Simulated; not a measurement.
# Molecular dynamics of K7S4O16, charge -1

input.yaml

```yaml
accuracy: low
crystal:
  lattice:
    - [7.525813, 0.0, 0.0]
    - [0.0, 5.807803, 0.0]
    - [0.0, 0.0, 10.139895]
  atoms:
    - { symbol: K, position: [0.81996024, 0.67212574, 0.07892751] }
    - { symbol: K, position: [0.31904448, 0.77166718, 0.36579354] }
    - { symbol: K, position: [0.21717237, 0.19272543, 0.92022482] }
    - { symbol: K, position: [0.66282258, 0.22736634, 0.58525484] }
    - { symbol: K, position: [0.5194512, 0.73418495, 0.783877] }
    - { symbol: K, position: [0.01679434, 0.73422079, 0.71074348] }
    - { symbol: K, position: [0.98087693, 0.19191037, 0.28546866] }
    - { symbol: S, position: [0.77717038, 0.75606362, 0.44559673] }
    - { symbol: S, position: [0.21995517, 0.72184908, 0.05740728] }
    - { symbol: S, position: [0.23352036, 0.28454169, 0.58079749] }
    - { symbol: S, position: [0.7300622, 0.2000041, 0.94554542] }
    - { symbol: O, position: [0.97101915, 0.78811212, 0.45468001] }
    - { symbol: O, position: [0.4152598, 0.73981075, 0.09829824] }
    - { symbol: O, position: [0.04856979, 0.30874922, 0.61407599] }
    - { symbol: O, position: [0.54012786, 0.12580111, 0.93428549] }
    - { symbol: O, position: [0.70574014, 0.71978518, 0.57562153] }
    - { symbol: O, position: [0.21486681, 0.70922661, 0.90723286] }
    - { symbol: O, position: [0.26696345, 0.2869749, 0.43259537] }
    - { symbol: O, position: [0.78682401, 0.20105992, 0.08727761] }
    - { symbol: O, position: [0.70891881, 0.97031313, 0.38807673] }
    - { symbol: O, position: [0.13647447, 0.49981103, 0.11877487] }
    - { symbol: O, position: [0.33967495, 0.46709291, 0.64170799] }
    - { symbol: O, position: [0.84481468, 0.02808117, 0.87407492] }
    - { symbol: O, position: [0.30820497, 0.05178181, 0.62367033] }
    - { symbol: O, position: [0.75621465, 0.42381007, 0.88192254] }
    - { symbol: O, position: [0.73078045, 0.5577362, 0.35566654] }
    - { symbol: O, position: [0.10528175, 0.90899313, 0.10276931] }
total_charge: -1
basis:
  ecutwfc: 420.0
kpoints:
  mp_grid: { grid: [1, 2, 1] }
hamiltonian:
  xc: lda
scf:
  occupations: { method: fermi_dirac, width: 0.05 }
  lower_state_search: "off"
md:
  timestep: 1
  n_steps: 280
  ensemble: nve
  temperature: 1120.0
  initial_velocities: maxwell_boltzmann
  seed: 592541
```

Run as:

```bash
$ dft run input.yaml --threads 1 --pin off --max-ram 3072MiB --backend cpu --events-out ev --progress --plain --runs-dir out
```

It goes on from the last frame of an earlier run, with new velocities.

Output, in part (step lines):

```
md step     0: t =     0.00 fs  T =  1120.0 K  F+E_penalty+E_count = -22840.79692498 eV  E_kin = 3.764051 eV  conserved = -22837.03287382 eV  (11 SCF iters)
md step     1: t =     1.00 fs  T =  1129.3 K  F+E_penalty+E_count = -22840.82867290 eV  E_kin = 3.795178 eV  conserved = -22837.03349455 eV  (8 SCF iters)
md step     2: t =     2.00 fs  T =  1131.3 K  F+E_penalty+E_count = -22840.83609546 eV  E_kin = 3.802013 eV  conserved = -22837.03408242 eV  (9 SCF iters)
md step     3: t =     3.00 fs  T =  1123.4 K  F+E_penalty+E_count = -22840.80988380 eV  E_kin = 3.775414 eV  conserved = -22837.03446946 eV  (9 SCF iters)
md step     4: t =     4.00 fs  T =  1103.7 K  F+E_penalty+E_count = -22840.74386125 eV  E_kin = 3.709322 eV  conserved = -22837.03453944 eV  (9 SCF iters)
md step     5: t =     5.00 fs  T =  1071.9 K  F+E_penalty+E_count = -22840.63679845 eV  E_kin = 3.602550 eV  conserved = -22837.03424859 eV  (5 SCF iters)
md step     6: t =     6.00 fs  T =  1029.4 K  F+E_penalty+E_count = -22840.49312212 eV  E_kin = 3.459495 eV  conserved = -22837.03362669 eV  (4 SCF iters)
md step     7: t =     7.00 fs  T =   978.9 K  F+E_penalty+E_count = -22840.32247517 eV  E_kin = 3.289709 eV  conserved = -22837.03276658 eV  (3 SCF iters)
[... lines left out ...]
md step   280: t =   280.00 fs  T =   878.4 K  F+E_penalty+E_count = -22839.98503276 eV  E_kin = 2.951941 eV  conserved = -22837.03309224 eV  (9 SCF iters)
```

The steps, from the saved trajectory:

| time (fs) | T (K) | potential energy less start (eV) | conserved less start (meV/atom) |
| --- | --- | --- | --- |
| 0.0 | 1120 | 0.000 | 0.00 |
| 9.0 | 870 | 0.841 | 0.07 |
| 18.0 | 739 | 1.282 | 0.08 |
| 27.0 | 985 | 0.456 | 0.01 |
| 36.0 | 983 | 0.460 | -0.03 |
| 45.0 | 743 | 1.271 | 0.09 |
| 54.0 | 871 | 0.835 | -0.03 |
| 63.0 | 795 | 1.092 | -0.01 |
| 72.0 | 682 | 1.475 | 0.08 |
| 81.0 | 934 | 0.624 | -0.06 |
| 90.0 | 747 | 1.254 | 0.06 |
| 99.0 | 594 | 1.770 | 0.08 |
| 108.0 | 799 | 1.079 | 0.06 |
| 117.0 | 926 | 0.650 | -0.03 |
| 126.0 | 634 | 1.637 | 0.09 |
| 135.0 | 710 | 1.379 | 0.07 |
| 144.0 | 944 | 0.592 | -0.01 |
| 153.0 | 863 | 0.864 | 0.02 |
| 162.0 | 840 | 0.942 | 0.01 |
| 171.0 | 782 | 1.136 | 0.02 |
| 180.0 | 685 | 1.463 | 0.00 |
| 189.0 | 675 | 1.496 | 0.07 |
| 198.0 | 777 | 1.154 | 0.01 |
| 207.0 | 551 | 1.915 | 0.10 |
| 216.0 | 627 | 1.661 | 0.10 |
| 225.0 | 1005 | 0.384 | -0.05 |
| 234.0 | 912 | 0.700 | 0.02 |
| 243.0 | 740 | 1.280 | 0.07 |
| 252.0 | 993 | 0.425 | -0.07 |
| 261.0 | 908 | 0.716 | 0.09 |
| 270.0 | 879 | 0.811 | 0.02 |
| 279.0 | 860 | 0.874 | 0.03 |

All steps were run. The conserved energy stayed within 0.12 meV per atom of its start (net change -0.0081 meV per atom), so the integration is sound. A run of 0.28 ps of so small a system gives no equilibrium averages. Limits of this set-up: coarse k mesh, low accuracy level, charged cell in a uniform background, uncorrected.

Mean squared displacements from the first frame to the last, about the centre of mass: K 0.21 Å², S 0.14 Å², O 0.29 Å².

Last frame:

```xyz
27
Lattice="7.5258 0.0000 0.0000 0.0000 5.8078 0.0000 0.0000 0.0000 10.1399" Properties=species:S:1:pos:R:3
K 5.833 4.421 1.090
K 2.457 4.330 4.199
K 1.842 1.456 9.499
K 4.970 0.995 6.225
K 3.572 4.151 7.621
K 0.087 4.214 7.245
K 7.265 1.244 3.171
S 5.864 3.970 4.431
S 1.812 4.403 0.719
S 1.666 1.480 5.702
S 5.693 1.405 9.270
O 7.314 3.852 4.282
O 3.236 4.526 1.206
O 0.176 1.563 5.773
O 4.249 1.458 8.867
O 5.399 4.122 5.845
O 1.632 4.490 9.315
O 2.055 1.736 4.318
O 6.086 1.521 0.498
O 5.285 5.097 3.748
O 1.282 2.994 1.036
O 2.187 2.385 6.730
O 6.152 0.059 8.739
O 2.304 0.184 5.996
O 6.469 2.404 8.470
O 5.349 2.764 3.785
O 1.000 5.513 1.354
```

The run took 19 min on 1 thread of Arm Neoverse V1, on a shared host, peak memory 0.67 GiB.
